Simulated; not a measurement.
# Al2O3: convergence and cost

The task, for Al2O3: see how the k-point mesh on the displaced cell moves the results.

Method: DFT PBE, scalar-relativistic, plane waves, PAW.

1 further run of the same task is left out (set aside as unsound or not needed).

**1. The system as given**

Symmetry: R3m, No. 160, trigonal system. Conventional cell: a = 3.002 Å, b = 3.002 Å, c = 17.300 Å, α = 90.00°, β = 90.00°, γ = 120.00°. Al (site symmetry 3m) has 6 O at 1.96 to 1.98 Å as nearest neighbours. Around Al (site symmetry 3m) lie 5 O at 1.73 to 1.96 Å. O (site symmetry 3m) has 3 Al at 1.73 Å as nearest neighbours. O (site symmetry 3m) is surrounded by 4 Al at 1.92 to 1.98 Å. O (site symmetry 3m) is surrounded by 4 Al at 1.96 Å.

Structure file:

```
CELL_PARAMETERS angstrom
1.50084 0.86651 5.76671
-1.50084 0.86651 5.76671
0.00000 -1.73302 5.76671
ATOMIC_POSITIONS crystal
Al 0.80706 0.80706 0.80706
Al 0.30674 0.30674 0.30674
O 0.97183 0.97183 0.97183
O 0.41788 0.41788 0.41788
O 0.19349 0.19349 0.19349
```

The structure comes from the Materials Project (structure only); it is used as listed.

**2. The base run, which the others are set against**

input.yaml

```yaml
crystal:
  lattice:
    - [1.500843248, 0.8665122532, 5.76671378]
    - [-1.500843248, 0.8665122532, 5.76671378]
    - [0.0, -1.7330245065, 5.76671378]
  atoms:
    - { symbol: Al, position: [0.80706128, 0.80706128, 0.80706128] }
    - { symbol: Al, position: [0.30673961, 0.30673961, 0.30673961] }
    - { symbol: O, position: [0.97182741, 0.97182741, 0.97182741] }
    - { symbol: O, position: [0.41787587, 0.41787587, 0.41787587] }
    - { symbol: O, position: [0.19349481, 0.19349481, 0.19349481] }
basis:
  ecutwfc: 420
kpoints:
  mp_grid: { grid: [12, 12, 12] }
hamiltonian:
  xc: pbe
scf:
  occupations: { method: gaussian, width: 0.02 }
output:
  forces: true
  stress: true
  eigenvalues: true
  populations: true
  write_density: true
  write_potential: true
  elf: true
  volumetric_format: npy
```

Its results, from an earlier run: -556.8627 eV/atom at zero smearing, pressure 7.67 GPa, largest force 0.078 eV/Å, gap on the mesh 4.30 eV, in 6 SCF cycles and 15 s.

The runs on the displaced cell use a copy made earlier, with the atoms moved and the axes strained (about 1 %) at random, so that forces and shear stress do not vanish.

**3. K-point mesh on the displaced cell set to 1×1×1**

input.yaml

```yaml
crystal:
  lattice:
    - [1.4526210717, 0.8587864984, 5.7110296991]
    - [-1.5586000161, 0.8020968534, 5.7471299918]
    - [-0.1020841449, -1.7432916337, 5.7414625973]
  atoms:
    - { symbol: Al, position: [0.785613458, 0.7874098296, 0.8419920403] }
    - { symbol: Al, position: [0.3227211896, 0.299238003, 0.3028623788] }
    - { symbol: O, position: [0.97287396, 0.9935508456, 0.9380081993] }
    - { symbol: O, position: [0.4101206381, 0.4393557388, 0.4058189527] }
    - { symbol: O, position: [0.1726775577, 0.1929018392, 0.2459749437] }
basis:
  ecutwfc: 420
kpoints:
  mp_grid: { grid: [1, 1, 1] }
hamiltonian:
  xc: pbe
scf:
  occupations: { method: gaussian, width: 0.02 }
output:
  forces: true
  stress: true
  eigenvalues: true
```

Run with:

```sh
$ dft run input.yaml --threads 1 --pin off --max-ram 2560MiB --backend cpu --events-out ev --progress --plain --runs-dir out
```

The log of the run:

```text
Warning: RAYON_NUM_THREADS=1 ignored (pool sized by the plan → 1); use --threads N
basis.fft_grid_basis auto: the FFT boxes are laid along the combinations [[1, -1, 0], [0, 1, -1], [1, 0, 0]] of the cell's own vectors, 3.012, 2.933 and 5.955 Å long. The dense box has 24×20×40 points. Along the cell's own vectors, as sized, it would have 40×45×45, 4.22 times as many. basis.fft_grid_basis: typed keeps the cell's own vectors: state it where this run's energies or levels are differenced outside the engine with another run's, or held beside a run that keeps those vectors.
Engine: dft, x86_64-unknown-linux-gnu
Pseudopotentials: kind: paw
Pseudopotential: Al, paw, valence charge 3, recommended cutoff 420 eV (normal), Al.paw
Pseudopotential: O, paw, valence charge 6, recommended cutoff 420 eV (normal), O.paw
Functional definition: PBE
  parameter kappa = 0.804
  parameter beta = 0.06672455060314922
  exchange = pbe_x(kappa = kappa, mu = beta*pi^2/3)
  correlation = pbe_c(beta = beta)
Crystal: 5 atoms, lattice volume = 44.409 Å³
Basis set: ecut = 420 eV, 845 PW (Γ), FFT grids on a1−a2, a2−a3, a1, exchange–correlation on 48×40×80 points (8 copies of the dense FFT grid, shifted against one another)
Bands: 17, of which v1, the nominal top of the filled ones, is band 12 counted from 1 (11 counted from 0)
Symmetry: 1 space group operations
Space group: P1 (ITA 1), of the structure as read, at distance tolerance 3.5e-5 Å
k-points: 1
Non-local potential: Al, projectors of the file, l = 0: 2, l = 1: 2, l = 2: 1
Non-local potential: O, projectors of the file, l = 0: 2, l = 1: 2, l = 2: 1
PAW form: soft (Blöchl's): semilocal exchange-correlation on the pseudo side does not see the compensation charge
PAW one-centre angular grid: Al, 110 points (default); XC on 64 Gauss nodes
PAW one-centre angular grid: O, 110 points (default); XC on 64 Gauss nodes
Initial density: superposition of atomic densities (neutral atoms: chi_scale 0, normalization atom), corrected by the library's trained network
Initial wavefunctions: pseudopotential atomic-orbital guess
Functional: x = pbe(κ = 0.804, μ = 0.2195149727645171), c = pbe(β = 0.06672455060314922)
SCF iter   1: F=—  HF=-2771.101003 eV  |F-HF|=—  |Δ(HF+E_count)|=         —  Δρ=1.00e-1  dr2=3.20e0  ethr=1.77e-3  ⟨swp⟩=7.0  Hψ=114  notcnv=0
preconditioner: auto → none  [insulator: Δε(μ)=4.049 eV  Ē_g=15.583 eV  σ=0.020 eV  W_gap=1.00  n_scr=6 (ndim 8)  ℏωp=27.3 eV  f_vac=0.000  D(μ)=0.00/eV (n_scr^D=0)  ε∞_Penn≈4.1]
SCF iter   2: F=—  HF=-2770.245153 eV  |F-HF|=—  |Δ(HF+E_count)|=   8.56e-1  Δρ=4.52e-2  dr2=3.63e-1  ethr=1.77e-3  ⟨swp⟩=3.0  Hψ=45  notcnv=0  defer=1
SCF iter   3: F=—  HF=-2770.206523 eV  |F-HF|=—  |Δ(HF+E_count)|=   3.86e-2  Δρ=1.81e-2  dr2=5.02e-2  ethr=1.51e-3  ⟨swp⟩=2.0  Hψ=29  notcnv=0  defer=1
SCF iter   4: F=—  HF=-2770.232778 eV  |F-HF|=—  |Δ(HF+E_count)|=   2.63e-2  Δρ=2.48e-3  dr2=1.92e-3  ethr=2.09e-4  ⟨swp⟩=4.0  Hψ=36  notcnv=0  defer=1
SCF iter   5: F=—  HF=-2770.232681 eV  |F-HF|=—  |Δ(HF+E_count)|=   9.76e-5  Δρ=4.62e-4  dr2=4.34e-5  ethr=8.01e-6  ⟨swp⟩=2.0  Hψ=29  notcnv=0
automatic band count: iteration 5 solves 16 bands in place of 17: the levels show a gap, and the empty bands left out lie too high to hold charge; the band table lists the bands solved (type scf.n_extra_bands for more)
SCF iter   6: F=—  HF=-2770.232319 eV  |F-HF|=—  |Δ(HF+E_count)|=   3.62e-4  Δρ=1.11e-4  dr2=2.84e-6  ethr=1.81e-7  ⟨swp⟩=2.0  Hψ=28  notcnv=0
SCF iter   7: F=—  HF=-2770.232321 eV  |F-HF|=—  |Δ(HF+E_count)|=   1.94e-6  Δρ=2.83e-5  dr2=1.78e-7  ethr=1.18e-8  ⟨swp⟩=2.0  Hψ=25  notcnv=0
SCF iter   8: F=-2770.232321 eV  HF=-2770.232321 eV  |F-HF|=5.97e-9  |Δ(HF+E_count)|=   5.58e-8  Δρ=5.61e-6  dr2=4.85e-9  ethr=4.17e-10  ⟨swp⟩=5.0  Hψ=75  notcnv=0
SCF 1 converged in 8 iterations: F = -2770.232321 eV  dr2 = 4.85e-9
SCF converged after 8 iterations
Free energy (F): -2770.232321 eV
Harris-Foulkes:  -2770.232321 eV  (|F-HF|=5.97e-9)
Internal energy: -2770.232321 eV  (E = F + TS)
E sigma→0 (E₀):  -2770.232321 eV
Fermi energy:    11.106315 eV
--- Per-component energies (eV) ---
  E_band       = 66.118092
  E_kinetic    = 620.161660
  E_local      = -1075.096542  (includes V_loc(G=0)·N_el)
  E_nonlocal   = 162.625321
  E_hartree    = 414.671874
  E_xc         = -307.905768
  E_vxc        = -349.790128  (∫ρ·V_xc dr)
  E_paw        = -1414.621880  (= ΣΔE_a)
  E_vpaw       = -121.133914  (= ΣTr[D̂ρ^β])
  E_aug_tail   = 0.008221  (compensation charges beyond the density's cutoff)
  E_ewald      = -1170.075207
  E_smearing   = -0.000000  (= −TS)
  E_closure    = 0.000000  (closes the sum)
  Σ components = -2770.232321   (vs F -2770.232321, Δ=0.00e0)
--- Forces (eV/Å), atoms counted from 1 ---
  atom   1  Al    -0.01914315     0.59253146     1.84107404
  atom   2  Al    -1.33183466     1.76243973    -1.42669129
  atom   3  O      0.72417207    -2.95586039     0.70741384
  atom   4  O      0.66258008    -0.47698747     1.73464180
  atom   5  O     -0.03578017     1.07787917    -2.85655163
  max |Σ_I F_I| component: 1.13e-4 eV/Å
--- Stress (GPa, compression-positive) ---
       63.847810      -1.150238      -0.230826
       -1.150355      77.914176      -1.472505
       -0.230962      -1.472559      -0.098041
  P = ⅓ Tr σ = 47.2213 GPa (472.213 kbar)
--- Band table (eV) ---
  k-point 0: bands = ["-10.7282", "-8.9871", "-7.4973", "3.3436", "4.6431", "5.5162", "6.0042", "6.7359", "7.0924", "8.7333", "8.8134", "9.3894", "12.8232", "16.2534", "16.9722", "20.8111"]
```

Run time: 0.52 s. Hardware: 1 thread of Intel Xeon at 2.70GHz, shared host; peak memory 0.28 GiB.

This run gives -554.0465 eV/atom at zero smearing, pressure 47.22 GPa, largest force 3.124 eV/Å and a gap of 3.43 eV on the mesh.

**4. K-point mesh on the displaced cell set to 4×4×4**

Changes to input.yaml since step 3:

```diff
@@ -14,3 +14,3 @@
 kpoints:
-  mp_grid: { grid: [1, 1, 1] }
+  mp_grid: { grid: [4, 4, 4] }
 hamiltonian:
```

Run with:

```sh
$ dft run input.yaml --threads 1 --pin off --max-ram 2560MiB --backend cpu --events-out ev --progress --plain --runs-dir out
```

The log of the run:

```text
Warning: RAYON_NUM_THREADS=1 ignored (pool sized by the plan → 1); use --threads N
basis.fft_grid_basis auto: the FFT boxes are laid along the combinations [[1, -1, 0], [0, 1, -1], [1, 0, 0]] of the cell's own vectors, 3.012, 2.933 and 5.955 Å long. The dense box has 24×20×40 points. Along the cell's own vectors, as sized, it would have 40×45×45, 4.22 times as many. basis.fft_grid_basis: typed keeps the cell's own vectors: state it where this run's energies or levels are differenced outside the engine with another run's, or held beside a run that keeps those vectors.
[... 9 set-up lines as earlier in the session ...]
Crystal: 5 atoms, lattice volume = 44.409 Å³
Basis set: ecut = 420 eV, 845 PW (Γ), FFT grids on a1−a2, a2−a3, a1, exchange–correlation on 48×40×80 points (8 copies of the dense FFT grid, shifted against one another)
Bands: 17, of which v1, the nominal top of the filled ones, is band 12 counted from 1 (11 counted from 0)
[... 2 set-up lines as earlier in the session ...]
k-points: 36 of 64 (time reversal used)
[... 8 set-up lines as earlier in the session ...]
SCF iter   1: F=—  HF=-2783.485999 eV  |F-HF|=—  |Δ(HF+E_count)|=         —  Δρ=2.81e-3  dr2=2.25e-3  ethr=1.77e-3  ⟨swp⟩=6.1  Hψ=3642  notcnv=0
preconditioner: auto → none  [insulator: Δε(μ)=4.049 eV  Ē_g=16.541 eV  σ=0.020 eV  W_gap=1.00  n_scr=6 (ndim 8)  ℏωp=27.3 eV  f_vac=0.000  D(μ)=0.00/eV (n_scr^D=0)  ε∞_Penn≈3.7]
SCF iter   2: F=—  HF=-2783.486419 eV  |F-HF|=—  |Δ(HF+E_count)|=   4.20e-4  Δρ=1.03e-3  dr2=1.90e-4  ethr=9.37e-6  ⟨swp⟩=2.1  Hψ=1452  notcnv=0  defer=35
SCF iter   3: F=—  HF=-2783.486665 eV  |F-HF|=—  |Δ(HF+E_count)|=   2.46e-4  Δρ=3.49e-4  dr2=2.08e-5  ethr=7.92e-7  ⟨swp⟩=2.6  Hψ=1032  notcnv=0
automatic band count: iteration 3 solves 16 bands in place of 17: the levels show a gap, and the empty bands left out lie too high to hold charge; the band table lists the bands solved (type scf.n_extra_bands for more)
SCF iter   4: F=—  HF=-2783.486312 eV  |F-HF|=—  |Δ(HF+E_count)|=   3.53e-4  Δρ=4.97e-5  dr2=4.31e-7  ethr=8.66e-8  ⟨swp⟩=2.0  Hψ=1008  notcnv=0
iter 5 did not close the SCF: its close was put off for the readings that it lacked (scf_convergence_deferred on its scf_iter line)
SCF iter   5: F=-2783.486313 eV  HF=-2783.486313 eV  |F-HF|=2.16e-8  |Δ(HF+E_count)|=   7.46e-7  Δρ=1.20e-5  dr2=3.86e-8  ethr=1.80e-9  ⟨swp⟩=2.0  Hψ=909  notcnv=0
SCF iter   6: F=-2783.486313 eV  HF=-2783.486313 eV  |F-HF|=1.10e-9  |Δ(HF+E_count)|=   3.38e-8  Δρ=2.49e-6  dr2=1.65e-9  ethr=1.61e-10  ⟨swp⟩=2.0  Hψ=2060  notcnv=0
SCF 1 converged in 6 iterations: F = -2783.486313 eV  dr2 = 1.65e-9
SCF converged after 6 iterations
Free energy (F): -2783.486313 eV
Harris-Foulkes:  -2783.486313 eV  (|F-HF|=1.10e-9)
Internal energy: -2783.486313 eV  (E = F + TS)
E sigma→0 (E₀):  -2783.486313 eV
Fermi energy:    10.083749 eV
--- Per-component energies (eV) ---
  E_band       = 24.442921
  E_kinetic    = 592.311151
  E_local      = -1036.319815  (includes V_loc(G=0)·N_el)
  E_nonlocal   = 163.368174
  E_hartree    = 385.260652
  E_xc         = -306.609511
  E_vxc        = -348.192288  (∫ρ·V_xc dr)
  E_paw        = -1411.429346  (= ΣΔE_a)
  E_vpaw       = -117.253255  (= ΣTr[D̂ρ^β])
  E_aug_tail   = 0.007590  (compensation charges beyond the density's cutoff)
  E_ewald      = -1170.075207
  E_smearing   = -0.000000  (= −TS)
  E_closure    = -0.000000  (closes the sum)
  Σ components = -2783.486313   (vs F -2783.486313, Δ=0.00e0)
--- Forces (eV/Å), atoms counted from 1 ---
  atom   1  Al    -0.01669159     0.95213727     2.86443121
  atom   2  Al    -0.73902283     2.02062535    -0.38047375
  atom   3  O      0.30328575    -2.83171050     2.28867083
  atom   4  O      0.39669751    -0.90965108     0.11836480
  atom   5  O      0.05572728     0.76860033    -4.89112823
  max |Σ_I F_I| component: 1.35e-4 eV/Å
--- Stress (GPa, compression-positive) ---
        1.929226      -1.230276       1.227770
       -1.230312      23.710229       1.566413
        1.227763       1.566389      17.027267
  P = ⅓ Tr σ = 14.2222 GPa (142.222 kbar)
--- Band table (eV; the first three rows and the last of 36) ---
  k-point 0: bands = ["-11.8261", "-10.2558", "-8.7590", "2.4000", "3.7433", "4.3175", "4.7969", "5.3914", "5.7207", "7.3885", "7.4416", "8.0588", "12.1087", "15.5658", "16.2382", "20.5983"]
  k-point 1: bands = ["-11.1773", "-9.9979", "-8.5335", "1.5719", "2.8554", "3.9569", "4.3119", "4.6403", "5.2399", "6.1402", "7.3378", "7.7326", "14.2092", "15.9402", "17.2662", "19.2023"]
  k-point 2: bands = ["-10.1713", "-9.8696", "-8.4475", "0.6292", "1.9958", "2.9224", "3.9179", "4.5740", "4.8484", "5.6602", "7.1631", "7.5937", "14.7588", "15.5524", "17.6938", "18.9124"]
  k-point 35: bands = ["-11.4675", "-10.9586", "-8.3408", "1.6392", "4.2835", "4.7720", "5.4261", "5.4940", "5.8059", "6.3743", "7.4235", "7.4924", "13.3631", "14.5907", "16.0956", "20.3362"]
```

It took 2.1 s on 1 thread of Intel Xeon at 2.70GHz, shared host; peak memory 0.33 GiB.

Result: -556.6973 eV/atom at zero smearing, pressure 14.22 GPa, largest force 4.951 eV/Å and a gap of 4.05 eV on the mesh.

**5. K-point mesh on the displaced cell: 6×6×6**

Changes to input.yaml since step 4:

```diff
@@ -14,3 +14,3 @@
 kpoints:
-  mp_grid: { grid: [4, 4, 4] }
+  mp_grid: { grid: [6, 6, 6] }
 hamiltonian:
```

Run with:

```sh
$ dft run input.yaml --threads 1 --pin off --max-ram 2560MiB --backend cpu --events-out ev --progress --plain --runs-dir out
```

The log of the run:

```text
Warning: RAYON_NUM_THREADS=1 ignored (pool sized by the plan → 1); use --threads N
basis.fft_grid_basis auto: the FFT boxes are laid along the combinations [[1, -1, 0], [0, 1, -1], [1, 0, 0]] of the cell's own vectors, 3.012, 2.933 and 5.955 Å long. The dense box has 24×20×40 points. Along the cell's own vectors, as sized, it would have 40×45×45, 4.22 times as many. basis.fft_grid_basis: typed keeps the cell's own vectors: state it where this run's energies or levels are differenced outside the engine with another run's, or held beside a run that keeps those vectors.
[... 9 set-up lines as earlier in the session ...]
Crystal: 5 atoms, lattice volume = 44.409 Å³
Basis set: ecut = 420 eV, 845 PW (Γ), FFT grids on a1−a2, a2−a3, a1, exchange–correlation on 48×40×80 points (8 copies of the dense FFT grid, shifted against one another)
Bands: 17, of which v1, the nominal top of the filled ones, is band 12 counted from 1 (11 counted from 0)
[... 2 set-up lines as earlier in the session ...]
k-points: 112 of 216 (time reversal used)
[... 8 set-up lines as earlier in the session ...]
SCF iter   1: F=—  HF=-2783.494518 eV  |F-HF|=—  |Δ(HF+E_count)|=         —  Δρ=2.84e-3  dr2=2.27e-3  ethr=1.77e-3  ⟨swp⟩=6.4  Hψ=11469  notcnv=0
preconditioner: auto → none  [insulator: Δε(μ)=4.049 eV  Ē_g=16.540 eV  σ=0.020 eV  W_gap=1.00  n_scr=6 (ndim 8)  ℏωp=27.3 eV  f_vac=0.000  D(μ)=0.00/eV (n_scr^D=0)  ε∞_Penn≈3.7]
SCF iter   2: F=—  HF=-2783.494882 eV  |F-HF|=—  |Δ(HF+E_count)|=   3.64e-4  Δρ=1.03e-3  dr2=1.90e-4  ethr=9.45e-6  ⟨swp⟩=2.2  Hψ=4516  notcnv=0  defer=111
SCF iter   3: F=—  HF=-2783.495122 eV  |F-HF|=—  |Δ(HF+E_count)|=   2.40e-4  Δρ=3.49e-4  dr2=2.03e-5  ethr=7.92e-7  ⟨swp⟩=2.8  Hψ=3225  notcnv=0
automatic band count: iteration 3 solves 16 bands in place of 17: the levels show a gap, and the empty bands left out lie too high to hold charge; the band table lists the bands solved (type scf.n_extra_bands for more)
SCF iter   4: F=—  HF=-2783.494766 eV  |F-HF|=—  |Δ(HF+E_count)|=   3.56e-4  Δρ=5.08e-5  dr2=4.37e-7  ethr=8.45e-8  ⟨swp⟩=2.0  Hψ=3086  notcnv=0
iter 5 did not close the SCF: its close was put off for the readings that it lacked (scf_convergence_deferred on its scf_iter line)
SCF iter   5: F=-2783.494767 eV  HF=-2783.494767 eV  |F-HF|=2.41e-8  |Δ(HF+E_count)|=   7.89e-7  Δρ=1.22e-5  dr2=3.81e-8  ethr=1.82e-9  ⟨swp⟩=2.0  Hψ=2853  notcnv=0
SCF iter   6: F=-2783.494767 eV  HF=-2783.494767 eV  |F-HF|=1.04e-9  |Δ(HF+E_count)|=   3.63e-8  Δρ=2.51e-6  dr2=1.68e-9  ethr=1.59e-10  ⟨swp⟩=2.0  Hψ=6391  notcnv=0
SCF 1 converged in 6 iterations: F = -2783.494767 eV  dr2 = 1.68e-9
SCF converged after 6 iterations
Free energy (F): -2783.494767 eV
Harris-Foulkes:  -2783.494767 eV  (|F-HF|=1.04e-9)
Internal energy: -2783.494767 eV  (E = F + TS)
E sigma→0 (E₀):  -2783.494767 eV
Fermi energy:    10.081571 eV
--- Per-component energies (eV) ---
  E_band       = 24.370719
  E_kinetic    = 592.272286
  E_local      = -1036.235384  (includes V_loc(G=0)·N_el)
  E_nonlocal   = 163.370021
  E_hartree    = 385.195894
  E_xc         = -306.609919
  E_vxc        = -348.192663  (∫ρ·V_xc dr)
  E_paw        = -1411.420045  (= ΣΔE_a)
  E_vpaw       = -117.242965  (= ΣTr[D̂ρ^β])
  E_aug_tail   = 0.007588  (compensation charges beyond the density's cutoff)
  E_ewald      = -1170.075207
  E_smearing   = -0.000000  (= −TS)
  E_closure    = -0.000000  (closes the sum)
  Σ components = -2783.494767   (vs F -2783.494767, Δ=0.00e0)
--- Forces (eV/Å), atoms counted from 1 ---
  atom   1  Al    -0.01652352     0.95227954     2.86356614
  atom   2  Al    -0.73769372     2.02104362    -0.37842769
  atom   3  O      0.30189248    -2.83252543     2.28634589
  atom   4  O      0.39608223    -0.91055006     0.11645637
  atom   5  O      0.05623847     0.76975381    -4.88807644
  max |Σ_I F_I| component: 1.36e-4 eV/Å
--- Stress (GPa, compression-positive) ---
        1.844460      -1.202049       1.228972
       -1.202084      23.627341       1.574118
        1.228965       1.574094      17.180459
  P = ⅓ Tr σ = 14.2174 GPa (142.174 kbar)
--- Band table (eV; the first three rows and the last of 112) ---
  k-point 0: bands = ["-11.8281", "-10.2581", "-8.7632", "2.3974", "3.7415", "4.3170", "4.7963", "5.3877", "5.7168", "7.3839", "7.4366", "8.0561", "12.1071", "15.5645", "16.2363", "20.5978"]
  k-point 1: bands = ["-11.5242", "-10.1290", "-8.6411", "1.9921", "3.3424", "4.2006", "4.5686", "4.9253", "5.4495", "6.5302", "7.3878", "7.8888", "13.3920", "16.0335", "16.6809", "19.7253"]
  k-point 2: bands = ["-10.7679", "-9.8840", "-8.4666", "1.1172", "2.3767", "3.5192", "4.0882", "4.5159", "5.0355", "5.9342", "7.2521", "7.6170", "14.6167", "15.8123", "17.4304", "19.4078"]
  k-point 111: bands = ["-11.4689", "-10.9618", "-8.3448", "1.6371", "4.2828", "4.7713", "5.4225", "5.4905", "5.8022", "6.3731", "7.4184", "7.4876", "13.3614", "14.5889", "16.0942", "20.3357"]
```

Wall time 5.5 s (1 thread of Intel Xeon at 2.70GHz, shared host); peak memory 0.39 GiB.

Read-out: -556.6990 eV/atom at zero smearing, pressure 14.22 GPa, largest force 4.949 eV/Å and a gap of 4.05 eV on the mesh.

[end of part 1 of 2]
